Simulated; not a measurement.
# Mn2Ge (F-43m): further runs

Runs on Mn2Ge. Level: PBEsol. Tasks: single point.

Everything below comes from runs of the program. Logs are shortened: lines on timing, memory, paths and dates and some standing lists are left out, and cuts for length are marked.

## 1. The structure

It takes space group F-43m (No. 216, cubic). Conventional cell: a = 5.462 Å, b = 5.462 Å, c = 5.462 Å, α = 90.00°, β = 90.00°, γ = 90.00°. Around Ge (site symmetry -43m) lie 4 Mn at 2.37 Å. Mn (site symmetry -43m) is surrounded by 4 Mn at 2.37 Å. Mn (site symmetry -43m) is surrounded by 4 Ge at 2.37 Å and 4 Mn at 2.37 Å.

The cell comes from a database or a generator and needn't be the stable form of this composition.

## 2. Single point, PBEsol, collinear spin, ferromagnetic start

The input, input.yaml:

```yaml
crystal:
  lattice:
    - [0.0, 2.730959, 2.730959]
    - [2.730959, 0.0, 2.730959]
    - [2.730959, 2.730959, 0.0]
  atoms:
    - { symbol: Ge, position: [0.75, 0.75, 0.75] }
    - { symbol: Mn, position: [0.25, 0.25, 0.25], spin: 5.5 }
    - { symbol: Mn, position: [0.0, 0.0, 0.0], spin: 5.5 }
hamiltonian:
  xc: pbesol
  pseudopotentials: { kind: paw }
magnetization:
  spin_polarized: true
kpoints:
  mp_grid: { grid: [8, 8, 8] }
scf:
  occupations: { method: fermi_dirac, width: 0.05 }
output:
  forces: true
  stress: true
  eigenvalues: true
```

Potentials or basis: built-in PAW.

Run with:

```sh
$ dft run input.yaml --threads 2 --pin off --max-ram 5632MiB --backend cpu --events-out ev --progress --plain --runs-dir out
```

Output:

```text
Warning: where an SCF of this run starts from atoms to list the orders of its open shells, Mn (sites 1, 2, from 0) starts with 5.00 μB on its 3d shell, in the place of the 5.50 μB that the deck gives it: its open shells can hold no more by Hund's first rule. To start from spheres of the given moment, type scf.initial_density.shell_occupations: []
Warning: RAYON_NUM_THREADS=2 ignored (pool sized by the plan → 2); use --threads N
Engine: dft, x86_64-unknown-linux-gnu
Pseudopotentials: kind: paw
Pseudopotential: Ge, paw, valence charge 14, recommended cutoff 420 eV (normal), Ge.paw
Pseudopotential: Mn, paw, valence charge 15, recommended cutoff 420 eV (normal), Mn.paw
Functional definition: PBEsol
  exchange = pbesol_x
  correlation = pbesol_c
Crystal: 3 atoms, lattice volume = 40.736 Å³
Basis set: ecut = 420 eV, 821 PW (Γ), exchange–correlation on 54×54×54 points (8 copies of the dense FFT grid, shifted against one another)
Bands: 33, of which v1, the nominal top of the filled ones, is band 22 counted from 1 (21 counted from 0)
Symmetry: 24 space group operations
Space group: F-43m (ITA 216), of the structure as read, at distance tolerance 3.4e-5 Å
Magnetic group: BNS 216.74 (UNI 1576), of the structure as read, at distance tolerance 3.4e-5 Å
k-points: 29 of 512 (time reversal used)
Non-local potential: Ge, projectors of the file, l = 0: 2, l = 1: 2, l = 2: 3, l = 3: 1
Non-local potential: Mn, projectors of the file, l = 0: 3, l = 1: 2, l = 2: 3, l = 3: 1
PAW form: soft (Blöchl's): semilocal exchange-correlation on the pseudo side does not see the compensation charge
PAW frozen core: Ge, regenerated for the run's functional, and the local potential with it (the file was generated under x = pbe(κ = 0.804, μ = 0.2195149727645171), c = pbe(β = 0.06672455060314922))
PAW frozen core: Mn, regenerated for the run's functional, and the local potential with it (the file was generated under x = pbe(κ = 0.804, μ = 0.2195149727645171), c = pbe(β = 0.06672455060314922))
PAW one-centre angular grid: Ge, 590 points (default); XC on 64 Gauss nodes
PAW one-centre angular grid: Mn, 590 points (default); XC on 64 Gauss nodes
Initial density: superposition of atomic densities (chi_scale 0.1, normalization cell)
Starting moments: Σ|m| = 11 μB on 2 of 3 sites
Initial wavefunctions: pseudopotential atomic-orbital guess
Functional: x = pbesol(κ = 0.804, μ = 0.12345679012345678), c = pbesol(β = 0.046)
SCF iter   1: F=—  HF=-11996.587426 eV  |F-HF|=—  |Δ(HF+E_count)|=         —  Δρ=3.95e-1 (↑3.95e-1 ↓2.94e-1)  dr2=4.05e0  dr2_m=4.39e1  M=1.012 μB ∫|m|=1.209 μB  β_m=0.30  ethr=3.10e-3  ⟨swp⟩=5.7  Hψ=6849  notcnv=0
Mixer restart at iter 1: flushing history
preconditioner: auto → Kerker (q_TF=auto, 2.764 Å⁻¹)  [metal: Δε(μ)=0.008 eV  Ē_g=16.584 eV  σ=0.050 eV  W_gap=0.04  n_scr=14 (ndim 8)  ℏωp=30.8 eV  f_vac=0.000  D(μ)=3.00/eV (n_scr^D=26)]
spin=Collinear: Kerker preconditioning applied to the charge; magnetization (m = ρ↑ − ρ↓) channel mixes plain (no charge-response kernel on spin).
SCF iter   2: F=—  HF=-11991.315273 eV  |F-HF|=—  |Δ(HF+E_count)|=         —  Δρ=2.38e-1 (↑2.38e-1 ↓2.23e-1)  dr2=5.69e-1  dr2_m=1.97e1  M=1.253 μB ∫|m|=1.417 μB  β_m=0.30  ethr=3.10e-3  ⟨swp⟩=2.8  Hψ=3462  notcnv=0  defer=150
Mixer restart at iter 2: flushing history
SCF iter   3: F=—  HF=-11990.579362 eV  |F-HF|=—  |Δ(HF+E_count)|=   7.36e-1  Δρ=1.72e-1 (↑1.64e-1 ↓1.72e-1)  dr2=4.55e-1  dr2_m=1.04e1  M=1.117 μB ∫|m|=1.257 μB  β_m=0.65  ethr=1.29e-3  ⟨swp⟩=2.0  Hψ=2533  notcnv=0  defer=150
SCF iter   4: F=—  HF=-11990.913536 eV  |F-HF|=—  |Δ(HF+E_count)|=   3.34e-1  Δρ=4.27e-2 (↑4.27e-2 ↓2.57e-2)  dr2=1.64e-1  dr2_m=3.92e-1  M=0.194 μB ∫|m|=0.531 μB  β_m=0.63  ethr=1.03e-3  ⟨swp⟩=3.1  Hψ=4212  notcnv=0  defer=150
SCF iter   5: F=—  HF=-11990.831362 eV  |F-HF|=—  |Δ(HF+E_count)|=   8.22e-2  Δρ=3.97e-2 (↑3.78e-2 ↓3.97e-2)  dr2=1.17e-1  dr2_m=5.46e-1  M=0.025 μB ∫|m|=1.346 μB  β_m=0.81  ethr=3.73e-4  ⟨swp⟩=3.0  Hψ=4131  notcnv=0  defer=148
SCF iter   6: F=—  HF=-11990.843899 eV  |F-HF|=—  |Δ(HF+E_count)|=   1.25e-2  Δρ=4.23e-2 (↑4.06e-2 ↓4.23e-2)  dr2=7.20e-2  dr2_m=6.31e-1  M=0.012 μB ∫|m|=1.657 μB  β_m=0.91  ethr=2.67e-4  ⟨swp⟩=2.0  Hψ=2456  notcnv=0  defer=147
SCF iter   7: F=—  HF=-11990.896780 eV  |F-HF|=—  |Δ(HF+E_count)|=   5.29e-2  Δρ=4.34e-2 (↑4.34e-2 ↓3.98e-2)  dr2=3.71e-2  dr2_m=6.40e-1  M=0.016 μB ∫|m|=2.527 μB  β_m=0.95  ethr=1.64e-4  ⟨swp⟩=3.0  Hψ=3080  notcnv=0  defer=145
SCF iter   8: F=—  HF=-11990.883866 eV  |F-HF|=—  |Δ(HF+E_count)|=   1.29e-2  Δρ=3.32e-2 (↑2.12e-2 ↓3.32e-2)  dr2=6.98e-2  dr2_m=2.69e-1  M=0.006 μB ∫|m|=3.233 μB  β_m=0.25  ethr=8.43e-5  ⟨swp⟩=2.7  Hψ=3673  notcnv=0  defer=143
SCF iter   9: F=—  HF=-11990.842322 eV  |F-HF|=—  |Δ(HF+E_count)|=   4.15e-2  Δρ=7.89e-3 (↑6.58e-3 ↓7.89e-3)  dr2=2.12e-3  dr2_m=1.90e-2  M=0.001 μB ∫|m|=3.460 μB  β_m=0.83  ethr=8.43e-5  ⟨swp⟩=2.6  Hψ=3634  notcnv=0  defer=149
SCF iter  10: F=—  HF=-11990.843342 eV  |F-HF|=—  |Δ(HF+E_count)|=   1.02e-3  Δρ=1.28e-3 (↑1.28e-3 ↓6.80e-4)  dr2=9.10e-4  dr2_m=8.60e-5  M=0.000 μB ∫|m|=3.495 μB  β_m=0.71  ethr=4.82e-6  ⟨swp⟩=2.0  Hψ=3336  notcnv=0  defer=150
SCF iter  11: F=—  HF=-11990.843011 eV  |F-HF|=—  |Δ(HF+E_count)|=   3.31e-4  Δρ=2.65e-3 (↑2.65e-3 ↓2.52e-3)  dr2=1.30e-4  dr2_m=2.47e-3  M=0.000 μB ∫|m|=3.446 μB  β_m=0.72  ethr=2.07e-6  ⟨swp⟩=2.0  Hψ=2901  notcnv=0  defer=149
SCF iter  12: F=—  HF=-11990.842829 eV  |F-HF|=—  |Δ(HF+E_count)|=   1.82e-4  Δρ=1.12e-3 (↑9.49e-4 ↓1.12e-3)  dr2=5.00e-5  dr2_m=3.89e-4  M=0.000 μB ∫|m|=3.514 μB  β_m=0.71  ethr=2.95e-7  ⟨swp⟩=2.2  Hψ=3206  notcnv=0  defer=150
SCF iter  13: F=—  HF=-11990.842819 eV  |F-HF|=—  |Δ(HF+E_count)|=   1.10e-5  Δρ=2.48e-4 (↑2.48e-4 ↓9.70e-5)  dr2=2.05e-5  dr2_m=4.75e-6  M=0.000 μB ∫|m|=3.495 μB  β_m=0.59  ethr=1.14e-7  ⟨swp⟩=2.0  Hψ=3097  notcnv=0  defer=150
SCF iter  14: F=—  HF=-11990.842810 eV  |F-HF|=—  |Δ(HF+E_count)|=   8.65e-6  Δρ=2.67e-4 (↑1.88e-4 ↓2.67e-4)  dr2=2.71e-6  dr2_m=1.88e-5  M=0.000 μB ∫|m|=3.490 μB  β_m=0.79  ethr=4.66e-8  ⟨swp⟩=2.0  Hψ=2797  notcnv=0  defer=150
SCF iter  15: F=—  HF=-11990.842810 eV  |F-HF|=—  |Δ(HF+E_count)|=   6.44e-7  Δρ=1.03e-4 (↑2.69e-5 ↓1.03e-4)  dr2=2.51e-6  dr2_m=1.51e-6  M=0.000 μB ∫|m|=3.493 μB  β_m=0.90  ethr=6.16e-9  ⟨swp⟩=2.0  Hψ=2503  notcnv=0  defer=150
SCF iter  16: F=—  HF=-11990.842810 eV  |F-HF|=—  |Δ(HF+E_count)|=   5.95e-8  Δρ=2.09e-5 (↑2.09e-5 ↓1.35e-5)  dr2=1.93e-7  dr2_m=6.58e-8  M=0.000 μB ∫|m|=3.494 μB  β_m=0.95  ethr=5.70e-9  ⟨swp⟩=2.1  Hψ=2346  notcnv=0  defer=150
SCF iter  17: F=—  HF=-11990.842810 eV  |F-HF|=—  |Δ(HF+E_count)|=   1.66e-8  Δρ=7.82e-6 (↑5.27e-6 ↓7.82e-6)  dr2=6.65e-8  dr2_m=1.03e-9  M=0.000 μB ∫|m|=3.495 μB  β_m=0.97  ethr=4.38e-10  ⟨swp⟩=2.3  Hψ=2565  notcnv=0  defer=150
SCF iter  18: F=—  HF=-11990.842810 eV  |F-HF|=—  |Δ(HF+E_count)|=   6.80e-9  Δρ=3.21e-6 (↑3.09e-6 ↓3.21e-6)  dr2=1.60e-8  dr2_m=5.87e-11  M=0.000 μB ∫|m|=3.495 μB  β_m=0.91  ethr=1.51e-10  ⟨swp⟩=1.0  Hψ=1916  notcnv=0  defer=150
SCF iter  19: F=-11990.842810 eV  HF=-11990.842810 eV  |F-HF|=2.83e-8  |Δ(HF+E_count)|=  7.09e-11  Δρ=4.14e-6 (↑3.93e-6 ↓4.14e-6)  dr2=3.04e-8  dr2_m=3.50e-11  M=0.000 μB ∫|m|=3.495 μB  ethr=3.63e-11  ⟨swp⟩=7.5  Hψ=7296  notcnv=0
SCF 1 converged in 19 iterations: F = -11990.842810 eV  dr2 = 3.04e-8
WARN: the starting moments were not kept: 1 of 2 ended reversed and 1 kept their direction, counting a site from 0.1 μB. The largest reversed, site 1 (counted from 0, in the order of the report's site_moments_mub), started with +5.5 μB and closes at -1.6e0 μB in its sphere. The net magnetisation is 1.4e-4 μB in size, at most 0.1 of the 11 μB that the starting moments add up to as vectors. The SCF closed on another magnetic arrangement than the starting moments describe; that does not show which of the two is lower. To try another start: change the starting moments (crystal.atoms[].spin, magnetization.per_species, magnetization.initial_magnetization, or on a non-collinear deck that types none of these the spinor_matrix: blocks that start its atoms; where the total moment is fixed, keep their sum and leave initial_magnetization as it is; typed ones take the place of any that the run laid by itself, positive ones on a crystal's lanthanoids without a Hubbard term where scf.initial_density.shell_occupations: [] is typed); see also scf.mixing.spin_hold.
SCF converged after 19 iterations
Magnetization: 0.0001 μB (22.0001 up, 21.9999 down)
Absolute magnetization: 3.4961 μB (∫|ρ↑−ρ↓|, with the PAW one-centre terms)
Spin contamination: 1.0809 ħ² per cell (⟨S²⟩ above its minimum at these occupations)
Per-site moments (μB) at R_I (Å): [(0.02741831342510694, 0.9755954466611705), (-1.5985809037178667, 0.9755954466611705), (1.513977538244908, 0.9755954466611705)]
Free energy (F): -11990.842810 eV
Harris-Foulkes:  -11990.842810 eV  (|F-HF|=2.83e-8)
Internal energy: -11990.836146 eV  (E = F + TS)
E sigma→0 (E₀):  -11990.839478 eV
Entropy (-TS):   -0.006665 eV (-2.222 meV/atom)
Fermi energy:    15.369063 eV
--- Per-component energies (eV) ---
  E_band       = -505.652534
  E_kinetic    = 730.901479
  E_local      = -5879.347088  (includes V_loc(G=0)·N_el)
  E_nonlocal   = 903.486007
  E_hartree    = 2503.256395
  E_xc         = -304.906792
  E_vxc        = -360.551348  (∫ρ·V_xc dr)
  E_paw        = -4518.258391  (= ΣΔE_a)
  E_vpaw       = -906.652694  (= ΣTr[D̂ρ^β])
  E_aug_tail   = 0.000355  (compensation charges beyond the density's cutoff)
  E_ewald      = -5427.225349
  E_core_change = 1.257237  (= ΣΔE_core)
  E_smearing   = -0.006665  (= −TS)
  E_closure    = 0.000000  (closes the sum)
  Σ components = -11990.842810   (vs F -11990.842810, Δ=0.00e0)
--- Forces (eV/Å), atoms counted from 1 ---
  atom   1  Ge     0.00000000    -0.00000000     0.00000000
  atom   2  Mn    -0.00000000     0.00000000     0.00000000
  atom   3  Mn    -0.00000000     0.00000000    -0.00000000
  max |Σ_I F_I| component: 1.57e-16 eV/Å
--- Stress (GPa, compression-positive) ---
       -0.005279      -0.000000       0.000000
       -0.000000      -0.005279      -0.000000
        0.000000      -0.000000      -0.005279
  P = ⅓ Tr σ = -0.0053 GPa (-0.053 kbar)
--- Band table (eV; the first three rows and the last of 58) ---
  k-point 0 ↑: bands = ["-64.1404", "-62.5894", "-33.0636", "-33.0636", "-33.0636", "-31.4914", "-31.4914", "-31.4914", "-8.5451", "-8.5451", "-8.5451", "-8.5315", "-8.5315", "4.1452", "12.2650", "12.2650", "12.2650", "12.8839", "12.8839", "14.7744", "14.7744", "14.7744", "16.6028", "16.6028", "20.1382", "20.1382", "20.1382", "20.6765", "24.2262", "24.2262", "24.2262", "26.4096", "26.7687"]
  k-point 1 ↑: bands = ["-64.1398", "-62.5900", "-33.0648", "-33.0648", "-33.0639", "-31.4923", "-31.4902", "-31.4902", "-8.5455", "-8.5447", "-8.5447", "-8.5306", "-8.5306", "4.3612", "12.0823", "12.1380", "12.1380", "13.0646", "13.0646", "14.4213", "14.7401", "14.7401", "16.5880", "16.5880", "18.9798", "20.1329", "20.1329", "21.6291", "23.7720", "24.1002", "24.1002", "26.4356", "26.4356"]
  k-point 2 ↑: bands = ["-64.1384", "-62.5914", "-33.0678", "-33.0678", "-33.0648", "-31.4943", "-31.4874", "-31.4874", "-8.5465", "-8.5436", "-8.5436", "-8.5285", "-8.5285", "4.9693", "11.4196", "11.9712", "11.9712", "13.3046", "13.3046", "13.7872", "14.7535", "14.7535", "16.5368", "16.5368", "17.8967", "20.0948", "20.0948", "21.1327", "23.4046", "23.4046", "24.9500", "26.9291", "26.9291"]
  k-point 28 ↓: bands = ["-64.3810", "-62.4875", "-33.2898", "-33.2886", "-33.2610", "-31.4340", "-31.4054", "-31.4030", "-8.5351", "-8.5341", "-8.5312", "-8.5242", "-8.5219", "6.8476", "11.0688", "11.4758", "12.0711", "13.3545", "13.5774", "13.8912", "13.9108", "14.7493", "15.6002", "15.7259", "16.3957", "16.5959", "17.1999", "23.4666", "23.7438", "24.7673", "25.8090", "30.3800", "30.9346"]
```

It took 17 s on 2 threads of Intel Xeon at 2.50GHz (Skylake/Cascade Lake), shared host; peak memory 0.43 GiB.

What came out:

```yaml
Free_energy: -11990.8428 eV
Pressure: 0.0 GPa
Band_gap_on_the_k_mesh: none (metal or under the smearing width)
Net_moment: 0.00 μB per cell
Absolute_moment: 3.50 μB per cell
Site_moments: Ge +0.03; Mn -1.60, +1.51 μB
```

Caveat: the PAW data sets come from PBE, with cores solved anew for the run's functional, which leaves a small shift of forces and pressure; the starting moments weren't kept.

## 3. Single point, PBEsol, non-collinear spin, random start

The input, input.yaml:

```yaml
crystal:
  lattice:
    - [0.0, 2.730959, 2.730959]
    - [2.730959, 0.0, 2.730959]
    - [2.730959, 2.730959, 0.0]
  atoms:
    - { symbol: Ge, position: [0.75, 0.75, 0.75] }
    - { symbol: Mn, position: [0.25, 0.25, 0.25], spin: 2.05, spin_axis: [-1.641, -0.474, -1.133] }
    - { symbol: Mn, position: [0.0, 0.0, 0.0], spin: 1.42, spin_axis: [-1.352, -0.415, 0.127] }
hamiltonian:
  xc: pbesol
  pseudopotentials: { kind: paw }
magnetization:
  noncollinear: true
  spin_orbit: false
kpoints:
  mp_grid: { grid: [6, 6, 6] }
scf:
  occupations: { method: fermi_dirac, width: 0.05 }
output:
  forces: true
  stress: true
  eigenvalues: true
```

Potentials or basis: built-in PAW.

Run with:

```sh
$ dft run input.yaml --threads 2 --pin off --max-ram 5632MiB --backend cpu --events-out ev --progress --plain --runs-dir out
```

Run time: 25 s. Hardware: 2 threads of Intel Xeon at 2.50GHz (Skylake/Cascade Lake), shared host; peak memory 0.42 GiB.

Results (log left out):

```yaml
Free_energy: -11990.8430 eV
Pressure: -0.1 GPa
Band_gap_on_the_k_mesh: none (metal or under the smearing width)
Net_moment: 0.00 μB per cell
Absolute_moment: 3.48 μB per cell
```

Levels at points of the mesh, in eV from the Fermi level:
```csv
k point,band 40,band 41,band 42,band 43,band 44,band 45,band 46,band 47,band 48,band 49
"(0.00, 0.00, 0.00)",-1.51,-1.51,-0.62,-0.62,-0.62,1.20,1.20,1.26,1.26,4.75
"(0.00, 0.00, -0.50)",-1.85,-0.27,-0.27,0.07,0.07,0.68,0.68,0.93,0.97,0.97
"(0.00, -0.50, -0.50)",-1.37,-1.20,-1.20,-1.01,-1.01,-0.19,0.11,0.29,0.98,1.02
```

Moments on the atoms (μB; x, y, z):
```
Ge   0.01  0.00  0.08
Mn  -0.20 -0.03 -1.48
Mn   0.19  0.02  1.43
```

Caveat: the PAW data sets come from PBE, with cores solved anew for the run's functional, which leaves a small shift of forces and pressure; the starting moments weren't kept.
